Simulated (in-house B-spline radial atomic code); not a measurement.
**Th²³⁺: binding energies from hole states**

Aim: binding energies of the shells of Th²³⁺, from runs with electrons taken out, set against the orbital energies of the parent.

Program: in-house B-spline radial atomic code version 1. Level of theory: Dirac-Hartree-Fock, average of configuration, Fermi nucleus, basis-set limit. These are calculated values, not measurements, unless marked.

### 1 The system

```
element       : thorium (Z = 90)
charge        : +23
electrons     : 67
configuration : [Kr] 4d10 4f14 5s2 5p5
Hamiltonian   : Dirac-Coulomb
nucleus       : Fermi, rms radius 5.785 fm
```

Outer shells as boxes (Hund's rule):

[Kr] 4d10 4f14 5s2 5p5
```
[Kr] core
4d [↑↓][↑↓][↑↓][↑↓][↑↓]
4f [↑↓][↑↓][↑↓][↑↓][↑↓][↑↓][↑↓]
5s [↑↓]
5p [↑↓][↑↓][↑ ]
```

The boxes draw the filling by Hund's rule, which heavy ions in jj coupling don't follow; these runs average over all states of the configuration.

Settings, as recorded:

```ini
Z = 90
electrons = 67.0
configuration = [Kr] 4d10 4f14 5s2 5p5
hamiltonian = dirac
method = hf
spin_polarised = False
nucleus = fermi
rms_radius = 5.7848
mass_number = 232
atomic_mass = 232.038053606
speed_of_light = 137.035999084
```

The reference is known from an earlier run: -26311.253452 hartree in all. Up to eight levels, counted from the top:

| orbital | occupation | energy (eV) | <r> (bohr) |
| --- | --- | --- | --- |
| 4p3/2 | 4 | -1519.17 | 0.3628 |
| 4d3/2 | 4 | -1262.91 | 0.3600 |
| 4d5/2 | 6 | -1223.48 | 0.3702 |
| 4f5/2 | 6 | -888.81 | 0.3581 |
| 4f7/2 | 8 | -878.74 | 0.3631 |
| 5s1/2 | 2 | -789.50 | 0.6629 |
| 5p1/2 | 1.66667 | -721.33 | 0.6809 |
| 5p3/2 | 3.33333 | -663.59 | 0.7362 |

### 2 The 3p3/2 hole

In configurations, a minus sign after the shell means j = l − 1/2 and a plus sign j = l + 1/2; the count of electrons follows.

Changes to the settings of step 1:

```diff
@@ -1,4 +1,4 @@
 Z = 90
-electrons = 67.0
-configuration = [Kr] 4d10 4f14 5s2 5p5
+electrons = 66.0
+configuration = 1s2 2s2 2p6 3s2 3p-2 3p+3 3d10 4s2 4p6 4d10 4f14 5s2 5p5
 hamiltonian = dirac
```

Main fields of the result record, rounded:

```text
{
  "status": "converged",
  "iterations": 10,
  "energy [hartree]": {"total": -26141.4358962, "kinetic": 31660.4912477, "nuclear": -65642.5628878, "coulomb": 8256.91278502, "exact_exchange": -416.277041188},
  "breit [hartree]": {"gaunt": 38.1896, "retardation": -4.000262, "frequency_dependence": -0.8617254},
  "qed [hartree]": {"self_energy": 30.78341, "uehling": -7.437276, "wichmann_kroll": 0.3859879},
  "recoil [hartree]": 0.03587762,
  "total_with_corrections [hartree]": -26084.3402832,
  "orbitals [hartree, bohr; first row names the columns]": [
    ["name", "occ", "eps", "<r>"],
    ["1s1/2", 2.0, -4084.7954, 0.014103],
    ["2s1/2", 2.0, -783.8566, 0.058406],
    ["2p1/2", 2.0, -755.50768, 0.047486],
    ["2p3/2", 4.0, -628.80496, 0.057432],
    ["3s1/2", 2.0, -216.33678, 0.15143],
    ["3p1/2", 2.0, -203.85895, 0.1425],
    ["3p3/2", 3.0, -174.42234, 0.16086],
    ["3d3/2", 4.0, -154.16379, 0.13837],
    ["3d5/2", 6.0, -147.95016, 0.1436],
    ["4s1/2", 2.0, -71.884749, 0.32776],
    ["4p1/2", 2.0, -66.070689, 0.32646],
    ["4p3/2", 4.0, -58.145751, 0.3592],
    ["4d3/2", 4.0, -48.807396, 0.35543],
    ["4d5/2", 6.0, -47.304263, 0.36555],
    ["4f5/2", 6.0, -35.075061, 0.35014],
    ["4f7/2", 8.0, -34.654367, 0.35528],
    ["5s1/2", 2.0, -30.579397, 0.6534],
    ["5p1/2", 1.6667, -28.050211, 0.66975],
    ["5p3/2", 3.3333, -25.830823, 0.72357]
  ],
  "sum_r [bohr^k]": {"-1": 729.4857, "1": 19.09353, "2": 8.785985},
  "energy_minus_base [hartree]": 169.817556,
  "energy_minus_base_with_corrections [hartree]": 169.427261
}
```

Wall time 1.1 s (1 thread, shared host).

energy_minus_base is the energy less that of the reference run.

### 3 The 3d3/2 hole

Changes to the settings of step 2:

```diff
@@ -2,3 +2,3 @@
 electrons = 66.0
-configuration = 1s2 2s2 2p6 3s2 3p-2 3p+3 3d10 4s2 4p6 4d10 4f14 5s2 5p5
+configuration = 1s2 2s2 2p6 3s2 3p6 3d-3 3d+6 4s2 4p6 4d10 4f14 5s2 5p5
 hamiltonian = dirac
```

Main fields:

```text
{
  "status": "converged",
  "iterations": 9,
  "energy [hartree]": {"total": -26162.0679457, "kinetic": 31684.0205674, "nuclear": -65674.3813712, "coulomb": 8245.27834826, "exact_exchange": -416.985490207},
  "breit [hartree]": {"gaunt": 38.31196, "retardation": -4.037904, "frequency_dependence": -0.9032243},
  "qed [hartree]": {"self_energy": 30.85557, "uehling": -7.437876, "wichmann_kroll": 0.3860608},
  "recoil [hartree]": 0.03613173,
  "total_with_corrections [hartree]": -26104.857231,
  "orbitals [hartree, bohr; first row names the columns]": [
    ["name", "occ", "eps", "<r>"],
    ["1s1/2", 2.0, -4084.6948, 0.014104],
    ["2s1/2", 2.0, -784.45665, 0.058407],
    ["2p1/2", 2.0, -755.78321, 0.047481],
    ["2p3/2", 4.0, -629.55916, 0.05739],
    ["3s1/2", 2.0, -216.97274, 0.15131],
    ["3p1/2", 2.0, -203.8531, 0.14244],
    ["3p3/2", 4.0, -174.67085, 0.15999],
    ["3d3/2", 3.0, -154.55479, 0.13892],
    ["3d5/2", 6.0, -148.5863, 0.14339],
    ["4s1/2", 2.0, -71.943278, 0.32753],
    ["4p1/2", 2.0, -66.08677, 0.32633],
    ["4p3/2", 4.0, -58.229396, 0.35931],
    ["4d3/2", 4.0, -48.794042, 0.35478],
    ["4d5/2", 6.0, -47.366647, 0.36507],
    ["4f5/2", 6.0, -35.014373, 0.35059],
    ["4f7/2", 8.0, -34.700343, 0.35455],
    ["5s1/2", 2.0, -30.593673, 0.65311],
    ["5p1/2", 1.6667, -28.055507, 0.66959],
    ["5p3/2", 3.3333, -25.84881, 0.72317]
  ],
  "sum_r [bohr^k]": {"-1": 729.8392, "1": 19.10141, "2": 8.781495},
  "energy_minus_base [hartree]": 149.185506,
  "energy_minus_base_with_corrections [hartree]": 148.910314
}
```

It took 1 s on 1 thread, shared host.

### 4 The 3d5/2 hole

Changes to the settings of step 3:

```diff
@@ -2,3 +2,3 @@
 electrons = 66.0
-configuration = 1s2 2s2 2p6 3s2 3p6 3d-3 3d+6 4s2 4p6 4d10 4f14 5s2 5p5
+configuration = 1s2 2s2 2p6 3s2 3p6 3d-4 3d+5 4s2 4p6 4d10 4f14 5s2 5p5
 hamiltonian = dirac
```

Main fields:

```text
{
  "status": "converged",
  "iterations": 9,
  "energy [hartree]": {"total": -26168.0033822, "kinetic": 31702.1243681, "nuclear": -65702.4077087, "coulomb": 8249.50689422, "exact_exchange": -417.226935845},
  "breit [hartree]": {"gaunt": 38.40937, "retardation": -4.039159, "frequency_dependence": -0.899067},
  "qed [hartree]": {"self_energy": 30.84021, "uehling": -7.437563, "wichmann_kroll": 0.3860454},
  "recoil [hartree]": 0.03611252,
  "total_with_corrections [hartree]": -26110.7074393,
  "orbitals [hartree, bohr; first row names the columns]": [
    ["name", "occ", "eps", "<r>"],
    ["1s1/2", 2.0, -4084.3779, 0.014104],
    ["2s1/2", 2.0, -784.21743, 0.058412],
    ["2p1/2", 2.0, -755.7479, 0.047503],
    ["2p3/2", 4.0, -629.16717, 0.057384],
    ["3s1/2", 2.0, -216.90242, 0.15134],
    ["3p1/2", 2.0, -204.20377, 0.14241],
    ["3p3/2", 4.0, -174.42645, 0.16007],
    ["3d3/2", 4.0, -154.55631, 0.13821],
    ["3d5/2", 5.0, -148.44916, 0.14422],
    ["4s1/2", 2.0, -71.932712, 0.32757],
    ["4p1/2", 2.0, -66.106471, 0.32629],
    ["4p3/2", 4.0, -58.20705, 0.35942],
    ["4d3/2", 4.0, -48.851313, 0.35512],
    ["4d5/2", 6.0, -47.31556, 0.36472],
    ["4f5/2", 6.0, -35.093465, 0.34977],
    ["4f7/2", 8.0, -34.640337, 0.35528],
    ["5s1/2", 2.0, -30.590961, 0.65317],
    ["5p1/2", 1.6667, -28.058676, 0.66954],
    ["5p3/2", 3.3333, -25.843229, 0.72331]
  ],
  "sum_r [bohr^k]": {"-1": 730.1506, "1": 19.09972, "2": 8.782824},
  "energy_minus_base [hartree]": 143.25007,
  "energy_minus_base_with_corrections [hartree]": 143.060105
}
```

Wall time 1.1 s (1 thread, shared host).

### 5 The 4s hole

Changes to the settings of step 4:

```diff
@@ -2,3 +2,3 @@
 electrons = 66.0
-configuration = 1s2 2s2 2p6 3s2 3p6 3d-4 3d+5 4s2 4p6 4d10 4f14 5s2 5p5
+configuration = 1s2 2s2 2p6 3s2 3p6 3d10 4s1 4p6 4d10 4f14 5s2 5p5
 hamiltonian = dirac
```

Main fields:

```text
{
  "status": "converged",
  "iterations": 9,
  "energy [hartree]": {"total": -26242.0911274, "kinetic": 31742.5879117, "nuclear": -65883.4765247, "coulomb": 8319.19726476, "exact_exchange": -420.399779239},
  "breit [hartree]": {"gaunt": 38.5381, "retardation": -4.062558, "frequency_dependence": -0.9027238},
  "qed [hartree]": {"self_energy": 30.71215, "uehling": -7.40502, "wichmann_kroll": 0.3844365},
  "recoil [hartree]": 0.03578534,
  "total_with_corrections [hartree]": -26184.7909626,
  "orbitals [hartree, bohr; first row names the columns]": [
    ["name", "occ", "eps", "<r>"],
    ["1s1/2", 2.0, -4081.7983, 0.014104],
    ["2s1/2", 2.0, -781.45519, 0.058435],
    ["2p1/2", 2.0, -752.94143, 0.04751],
    ["2p3/2", 4.0, -626.54127, 0.057418],
    ["3s1/2", 2.0, -215.28304, 0.15187],
    ["3p1/2", 2.0, -202.43915, 0.14286],
    ["3p3/2", 4.0, -173.10219, 0.16057],
    ["3d3/2", 4.0, -152.65343, 0.13887],
    ["3d5/2", 6.0, -146.6716, 0.14415],
    ["4s1/2", 1.0, -71.643296, 0.33011],
    ["4p1/2", 2.0, -65.488528, 0.32802],
    ["4p3/2", 4.0, -57.705028, 0.36145],
    ["4d3/2", 4.0, -48.448555, 0.35764],
    ["4d5/2", 6.0, -46.977149, 0.36773],
    ["4f5/2", 6.0, -34.768113, 0.3537],
    ["4f7/2", 8.0, -34.388393, 0.35852],
    ["5s1/2", 2.0, -30.471933, 0.65438],
    ["5p1/2", 1.6667, -27.968764, 0.67156],
    ["5p3/2", 3.3333, -25.76114, 0.72536]
  ],
  "sum_r [bohr^k]": {"-1": 732.1619, "1": 19.02708, "2": 8.782215},
  "energy_minus_base [hartree]": 69.1623244,
  "energy_minus_base_with_corrections [hartree]": 68.976582
}
```

It took 1.1 s on 1 thread, shared host.

### 6 The 4p1/2 hole

Changes to the settings of step 5:

```diff
@@ -2,3 +2,3 @@
 electrons = 66.0
-configuration = 1s2 2s2 2p6 3s2 3p6 3d10 4s1 4p6 4d10 4f14 5s2 5p5
+configuration = 1s2 2s2 2p6 3s2 3p6 3d10 4s2 4p-1 4p+4 4d10 4f14 5s2 5p5
 hamiltonian = dirac
```

Main fields:

```text
{
  "status": "converged",
  "iterations": 9,
  "energy [hartree]": {"total": -26247.9503151, "kinetic": 31750.9527622, "nuclear": -65896.1967923, "coulomb": 8318.09106123, "exact_exchange": -420.797346248},
  "breit [hartree]": {"gaunt": 38.4668, "retardation": -4.055113, "frequency_dependence": -0.9044172},
  "qed [hartree]": {"self_energy": 30.81785, "uehling": -7.429992, "wichmann_kroll": 0.3856037},
  "recoil [hartree]": 0.03598433,
  "total_with_corrections [hartree]": -26190.6335995,
  "orbitals [hartree, bohr; first row names the columns]": [
    ["name", "occ", "eps", "<r>"],
    ["1s1/2", 2.0, -4081.9743, 0.014104],
    ["2s1/2", 2.0, -781.56798, 0.058426],
    ["2p1/2", 2.0, -752.94288, 0.047515],
    ["2p3/2", 4.0, -626.61654, 0.057415],
    ["3s1/2", 2.0, -215.38446, 0.15172],
    ["3p1/2", 2.0, -202.36756, 0.143],
    ["3p3/2", 4.0, -173.14078, 0.16057],
    ["3d3/2", 4.0, -152.65026, 0.13886],
    ["3d5/2", 6.0, -146.69812, 0.14415],
    ["4s1/2", 2.0, -71.342683, 0.32904],
    ["4p1/2", 1.0, -65.789137, 0.32929],
    ["4p3/2", 4.0, -57.862117, 0.36114],
    ["4d3/2", 4.0, -48.296076, 0.35795],
    ["4d5/2", 6.0, -47.031201, 0.36756],
    ["4f5/2", 6.0, -34.71915, 0.35378],
    ["4f7/2", 8.0, -34.410234, 0.35844],
    ["5s1/2", 2.0, -30.502429, 0.65491],
    ["5p1/2", 1.6667, -27.935247, 0.67103],
    ["5p3/2", 3.3333, -25.772481, 0.72521]
  ],
  "sum_r [bohr^k]": {"-1": 732.3037, "1": 19.02661, "2": 8.780293},
  "energy_minus_base [hartree]": 63.3031367,
  "energy_minus_base_with_corrections [hartree]": 63.1339451
}
```

Wall time 1.1 s (1 thread, shared host).

Radial density 4πr²n(r) and radial functions P(r) = rR(r):

| r (bohr) | 4πr²n | 4p3/2 | 5p3/2 |
| --- | --- | --- | --- |
| 0.00133 | 29.56 | 0.0097 | 0.0052 |
| 0.00198 | 48.04 | 0.0199 | 0.0107 |
| 0.00295 | 73.69 | 0.0403 | 0.0217 |
| 0.00438 | 103.5 | 0.0797 | 0.0428 |
| 0.00652 | 129.2 | 0.1528 | 0.0820 |
| 0.00971 | 137.5 | 0.2787 | 0.1496 |
| 0.0144 | 126.3 | 0.4674 | 0.2505 |
| 0.0215 | 122.9 | 0.6956 | 0.3717 |
| 0.0320 | 154.5 | 0.8239 | 0.4368 |
| 0.0476 | 170.9 | 0.5861 | 0.3012 |
| 0.0709 | 139.3 | -0.2105 | -0.1335 |
| 0.105 | 158.1 | -1.0765 | -0.5756 |
| 0.157 | 141.1 | -0.7626 | -0.3145 |
| 0.234 | 101.3 | 0.9837 | 0.6408 |
| 0.348 | 105.7 | 1.9567 | 0.6372 |
| 0.517 | 43.34 | 1.1192 | -0.8131 |
| 0.770 | 15.70 | 0.2204 | -1.4060 |
| 1.15 | 1.502 | 0.0119 | -0.5357 |
| 1.71 | 0.009143 | 0.0002 | -0.0463 |
| 2.54 | 1.048e-06 | 0.0000 | -0.0005 |

Clear maxima of the radial density (full grid of the record): 0.0097, 0.048, 0.13, 0.28 bohr.

### 7 The 4p3/2 hole

Changes to the settings of step 6:

```diff
@@ -2,3 +2,3 @@
 electrons = 66.0
-configuration = 1s2 2s2 2p6 3s2 3p6 3d10 4s2 4p-1 4p+4 4d10 4f14 5s2 5p5
+configuration = 1s2 2s2 2p6 3s2 3p6 3d10 4s2 4p-2 4p+3 4d10 4f14 5s2 5p5
 hamiltonian = dirac
```

Main fields:

```text
{
  "status": "converged",
  "iterations": 9,
  "energy [hartree]": {"total": -26255.6173914, "kinetic": 31780.0515112, "nuclear": -65940.630881, "coulomb": 8326.24903507, "exact_exchange": -421.287056715},
  "breit [hartree]": {"gaunt": 38.54111, "retardation": -4.05585, "frequency_dependence": -0.8902635},
  "qed [hartree]": {"self_energy": 30.81771, "uehling": -7.434518, "wichmann_kroll": 0.3858759},
  "recoil [hartree]": 0.03588066,
  "total_with_corrections [hartree]": -26198.2174454,
  "orbitals [hartree, bohr; first row names the columns]": [
    ["name", "occ", "eps", "<r>"],
    ["1s1/2", 2.0, -4081.5946, 0.014104],
    ["2s1/2", 2.0, -781.34559, 0.058429],
    ["2p1/2", 2.0, -752.79517, 0.04751],
    ["2p3/2", 4.0, -626.36239, 0.057422],
    ["3s1/2", 2.0, -215.21111, 0.15176],
    ["3p1/2", 2.0, -202.30974, 0.14287],
    ["3p3/2", 4.0, -172.92862, 0.16076],
    ["3d3/2", 4.0, -152.5082, 0.13889],
    ["3d5/2", 6.0, -146.51475, 0.14417],
    ["4s1/2", 2.0, -71.275359, 0.32904],
    ["4p1/2", 2.0, -65.577034, 0.32806],
    ["4p3/2", 3.0, -57.820152, 0.36447],
    ["4d3/2", 4.0, -48.412623, 0.35785],
    ["4d5/2", 6.0, -46.847347, 0.36804],
    ["4f5/2", 6.0, -34.70216, 0.35425],
    ["4f7/2", 8.0, -34.293034, 0.35908],
    ["5s1/2", 2.0, -30.484238, 0.65535],
    ["5p1/2", 1.6667, -27.960699, 0.67184],
    ["5p3/2", 3.3333, -25.749309, 0.72292]
  ],
  "sum_r [bohr^k]": {"-1": 732.7975, "1": 19.00823, "2": 8.769046},
  "energy_minus_base [hartree]": 55.6360604,
  "energy_minus_base_with_corrections [hartree]": 55.5500992
}
```

Wall time 0.89 s (1 thread, shared host).

### 8 Binding energies

| hole | ΔSCF (eV) | with Breit, QED, recoil (eV) | −ε of the parent (eV) | −ε less ΔSCF (eV) |
| --- | --- | --- | --- | --- |
| 3p3/2 | 4620.97 | 4610.35 | 4643.05 | 22.08 |
| 3d3/2 | 4059.54 | 4052.06 | 4085.06 | 25.52 |
| 3d5/2 | 3898.03 | 3892.86 | 3922.57 | 24.53 |
| 4s | 1882.00 | 1876.95 | 1888.46 | 6.46 |
| 4p1/2 | 1722.57 | 1717.96 | 1729.14 | 6.58 |
| 4p3/2 | 1513.93 | 1511.60 | 1519.17 | 5.23 |

Koopmans' values overshoot, as they freeze the orbitals; relaxation lowers the cost by 22.1 eV for 3p3/2 and 5.23 eV for 4p3/2. The spin-orbit splitting of the 3d hole is 159.19 eV with those corrections. Two partly filled shells share a symmetry and can mix in the average, which may lower the energy, in these hole states: 3p3/2; 4p1/2; 4p3/2. Values are for the free ion, measured from the vacuum level.
